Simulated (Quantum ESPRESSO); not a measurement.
# AlInSb2 (R3m) in Quantum ESPRESSO: single point with PBEsol

Aim: the single point of AlInSb2 with PBEsol.

All numbers are computed with Quantum ESPRESSO 7.5; they aren't measurements. Logs are shortened: lines on timing, memory, paths and dates and some standing lists are left out, and cuts for length are marked.

## Step 1: The undisturbed crystal

It takes space group R3m (No. 160, trigonal). Conventional cell: a = 4.552 Å, b = 4.552 Å, c = 22.209 Å, α = 90.00°, β = 90.00°, γ = 120.00°. Sb (site symmetry 3m) is surrounded by 3 Al at 2.75 Å and 1 In at 2.87 Å. Around Sb (site symmetry 3m) lie 1 Al at 2.68 Å and 3 In at 2.82 Å. In (site symmetry 3m) is surrounded by 4 Sb at 2.82 to 2.87 Å. Al (site symmetry 3m) has 4 Sb at 2.68 to 2.75 Å as nearest neighbours.

The cell comes from a database or a generator and needn't be the stable form of this composition.

## Step 2: Single point, PBEsol (atoms moved at random, drawn with an rms of 0.05 Å)

pw.in reads:

```
&CONTROL
  calculation = 'scf'
  prefix = 'pwscf'
  outdir = './tmp'
  pseudo_dir = './pseudo'
  tprnfor = .true.
  tstress = .true.
  disk_io = 'nowf'
/
&SYSTEM
  ibrav = 0
  nat = 4
  ntyp = 3
  ecutwfc = 56
  ecutrho = 448
  nbnd = 32
  occupations = 'smearing'
  smearing = 'fd'
  degauss = 0.00367493
/
&ELECTRONS
  conv_thr = 8d-10
  electron_maxstep = 120
  mixing_beta = 0.5
/
ATOMIC_SPECIES
Sb   121.7600 sb_pbesol_v1.4.uspp.F.UPF
In   114.8180 in_pbesol_v1.4.uspp.F.UPF
Al    26.9815 al_pbesol_v1.uspp.F.UPF
CELL_PARAMETERS angstrom
   2.2762381611    1.3141867151    7.4029220685
  -2.2762381611    1.3141867151    7.4029220685
   0.0000000000   -2.6283734301    7.4029220685
ATOMIC_POSITIONS crystal
Sb     0.6199160000    0.6356560000    0.6314640000
Sb     0.1230220000    0.1182780000    0.1207540000
In     0.4915960000    0.5085520000    0.4971970000
Al     0.9906210000    0.9967410000    1.0092810000
K_POINTS automatic
7 7 7 0 0 0
```

Potentials or basis: GBRV 1.5 PBEsol.

The run is started by

```bash
$ OMP_NUM_THREADS=1 mpirun -n 2 pw.x -nk 2 -in pw.in > pw.out
```

pw.out:

```text
This program is part of the open-source Quantum ESPRESSO suite
     for quantum simulation of materials; please cite
         "P. Giannozzi et al., J. Phys.:Condens. Matter 21 395502 (2009);
         "P. Giannozzi et al., J. Phys.:Condens. Matter 29 465901 (2017);
         "P. Giannozzi et al., J. Chem. Phys. 152 154105 (2020);
     in publications or presentations arising from this work. More details at

     K-points division:     npool     =       2
     Subspace diagonalization in iterative solution of the eigenvalue problem:
     a serial algorithm will be used

     G-vector sticks info
     --------------------
     sticks:   dense  smooth     PW     G-vecs:    dense   smooth      PW
     Sum        4339    2187    663               143465    50809    8425

     Using Slab Decomposition

     bravais-lattice index     =            0
     lattice parameter (alat)  =      14.8451  a.u.
     unit-cell volume          =     896.6559 (a.u.)^3
     number of atoms/cell      =            4
     number of atomic types    =            3
     number of electrons       =        46.00
     number of Kohn-Sham states=           32
     kinetic-energy cutoff     =      56.0000  Ry
     charge density cutoff     =     448.0000  Ry
     scf convergence threshold =      8.0E-10
     mixing beta               =       0.5000
     number of iterations used =            8  plain     mixing
     Exchange-correlation= SLA  PW   PSX  PSC
                           (   1   4  10   8   0   0   0)

     celldm(1)=  14.845071  celldm(2)=   0.000000  celldm(3)=   0.000000
     celldm(4)=   0.000000  celldm(5)=   0.000000  celldm(6)=   0.000000

     crystal axes: (cart. coord. in units of alat)
               a(1) = (   0.289757   0.167291   0.942366 )
               a(2) = (  -0.289757   0.167291   0.942366 )
               a(3) = (   0.000000  -0.334583   0.942366 )

     reciprocal axes: (cart. coord. in units 2 pi/alat)
               b(1) = (  1.725582  0.996265  0.353719 )
               b(2) = ( -1.725582  0.996265  0.353719 )
               b(3) = ( -0.000000 -1.992531  0.353719 )

     PseudoPot. # 1 for Sb read from file:
     sb_pbesol_v1.4.uspp.F.UPF
     Pseudo is Ultrasoft + core correction, Zval = 15.0
     Generated by new atomic code, or converted to UPF format
     Using radial grid of  891 points,  6 beta functions with:
                l(1) =   0
                l(2) =   0
                l(3) =   1
                l(4) =   1
                l(5) =   2
                l(6) =   2
     Q(r) pseudized with  8 coefficients,  rinner =    1.350   1.350   1.350
                                                       1.350   1.350

     PseudoPot. # 2 for In read from file:
     in_pbesol_v1.4.uspp.F.UPF
     Pseudo is Ultrasoft + core correction, Zval = 13.0
     Generated by new atomic code, or converted to UPF format
     Using radial grid of  889 points,  6 beta functions with:
                l(1) =   0
                l(2) =   0
                l(3) =   1
                l(4) =   1
                l(5) =   2
                l(6) =   2
     Q(r) pseudized with  6 coefficients,  rinner =    1.400   1.400   1.400
                                                       1.400   1.400

     PseudoPot. # 3 for Al read from file:
     al_pbesol_v1.uspp.F.UPF
     Pseudo is Ultrasoft + core correction, Zval =  3.0
     Generated by new atomic code, or converted to UPF format
     Using radial grid of  893 points,  3 beta functions with:
                l(1) =   0
                l(2) =   1
                l(3) =   2
     Q(r) pseudized with  8 coefficients,  rinner =    0.900   0.900   0.900
                                                       0.900   0.900

     atomic species   valence    mass     pseudopotential
     Sb               15.00   121.76000     Sb( 1.00)
     In               13.00   114.81800     In( 1.00)
     Al                3.00    26.98150     Al( 1.00)

     No symmetry found

   Cartesian axes

     site n.     atom                  positions (alat units)
         1        Sb     tau(   1) = (  -0.0045608  -0.0012306   1.7782792  )
         2        Sb     tau(   2) = (   0.0013746  -0.0000348   0.3411875  )
         3        In     tau(   3) = (  -0.0049131   0.0009626   1.4110475  )
         4        Al     tau(   4) = (  -0.0017733  -0.0052195   2.8239355  )

     number of k points=   172  Fermi-Dirac smearing, width (Ry)=  0.0037

     Number of k-points >= 100: set verbosity='high' to print them.

     Dense  grid:   143465 G-vectors     FFT dimensions: ( 108, 108, 108)

     Smooth grid:    50809 G-vectors     FFT dimensions: (  72,  72,  72)

     Initial potential from superposition of free atoms

     starting charge      42.4976, renormalised to      46.0000
     Starting wfcs are   31 randomized atomic wfcs +    1 random wfcs

     Self-consistent Calculation

     iteration #  1     ecut=    56.00 Ry     beta= 0.50
     Davidson diagonalization with overlap
     ethr =  1.00E-02,  avg # of iterations =  7.0

     total energy              =    -507.79243182 Ry
     estimated scf accuracy    <       4.86101399 Ry

     iteration #  2     ecut=    56.00 Ry     beta= 0.50
     Davidson diagonalization with overlap
     ethr =  1.00E-02,  avg # of iterations =  2.0

     total energy              =    -509.05702266 Ry
     estimated scf accuracy    <       0.13071157 Ry

     iteration #  3     ecut=    56.00 Ry     beta= 0.50
     Davidson diagonalization with overlap
     ethr =  2.84E-04,  avg # of iterations =  3.4

     total energy              =    -509.07182994 Ry
     estimated scf accuracy    <       0.02197074 Ry

     iteration #  4     ecut=    56.00 Ry     beta= 0.50
     Davidson diagonalization with overlap
     ethr =  4.78E-05,  avg # of iterations =  4.2

     total energy              =    -509.07491784 Ry
     estimated scf accuracy    <       0.00939838 Ry

     iteration #  5     ecut=    56.00 Ry     beta= 0.50
     Davidson diagonalization with overlap
     ethr =  2.04E-05,  avg # of iterations =  2.1
[... 28 lines left out ...]
     negative rho (up, down):  2.784E-07 0.000E+00

     total energy              =    -509.07624287 Ry
     estimated scf accuracy    <       0.00000005 Ry

     iteration #  9     ecut=    56.00 Ry     beta= 0.50
     Davidson diagonalization with overlap
     ethr =  1.14E-10,  avg # of iterations =  2.0

     negative rho (up, down):  2.803E-07 0.000E+00

     total energy              =    -509.07624288 Ry
     estimated scf accuracy    <          4.3E-09 Ry

     iteration # 10     ecut=    56.00 Ry     beta= 0.50
     Davidson diagonalization with overlap
     ethr =  9.29E-12,  avg # of iterations =  2.0

     negative rho (up, down):  2.825E-07 0.000E+00

     End of self-consistent calculation

     Number of k-points >= 100: set verbosity='high' to print the bands.

     the Fermi energy is     6.3498 ev

!    total energy              =    -509.07624288 Ry
     estimated scf accuracy    <          3.4E-10 Ry
     smearing contrib. (-TS)   =      -0.00004534 Ry
     internal energy E=F+TS    =    -509.07619754 Ry

     The total energy is F=E-TS. E is the sum of the following terms:
     one-electron contribution =    -288.23475896 Ry
     hartree contribution      =     167.74549969 Ry
     xc contribution           =    -128.66243610 Ry
     ewald contribution        =    -259.92450217 Ry

     convergence has been achieved in  10 iterations

     negative rho (up, down):  2.825E-07 0.000E+00

     Forces acting on atoms (cartesian axes, Ry/au):

     atom    1 type  1   force =     0.00492507   -0.00708451   -0.00527282
     atom    2 type  1   force =    -0.01323130    0.00189129   -0.00459978
     atom    3 type  2   force =     0.01244539   -0.00242287    0.00635236
     atom    4 type  3   force =    -0.00413916    0.00761609    0.00352024

     Total force =     0.024304     Total SCF correction =     0.000021

     Computing stress (Cartesian axis) and pressure

     negative rho (up, down):  2.825E-07 0.000E+00
          total   stress  (Ry/bohr**3)                   (kbar)     P=      -19.30
  -0.00013055  -0.00001868   0.00001345          -19.20       -2.75        1.98
  -0.00001868  -0.00011958   0.00000256           -2.75      -17.59        0.38
   0.00001345   0.00000256  -0.00014340            1.98        0.38      -21.09

=------------------------------------------------------------------------------=
   JOB DONE.
=------------------------------------------------------------------------------=
```

Run time: 9.2 min. Hardware: 2 MPI ranks of Intel Xeon Platinum 8488C (Sapphire Rapids), shared host; peak memory 1.3 GiB.

Results:

```
Free energy            : -6926.3351 eV
Pressure               : -1.9 GPa
Largest force          : 0.365 eV/Å
Band gap on the k mesh : 0.09 eV, direct
```

Forces in eV/Å, atoms in the order of the input:
```
Sb   0.127 -0.182 -0.136
Sb  -0.340  0.049 -0.118
In   0.320 -0.062  0.163
Al  -0.106  0.196  0.091
```

Stress tensor (GPa, compression positive):
```
-1.92 -0.27  0.20
-0.27 -1.76  0.04
 0.20  0.04 -2.11
```

Levels at points of the mesh, in eV from the valence-band top:
```tsv
k point	band 20	band 21	band 22	band 23	band 24	band 25	band 26	band 27
(0.00, 0.00, 0.00)	-1.08	-0.17	-0.12	0.00	0.09	0.65	2.77	2.87
```

Caveat: spin-orbit coupling is left out, which moves the levels of the heavy elements; an odd mesh through Γ misses points on the zone boundary, where band edges often lie.
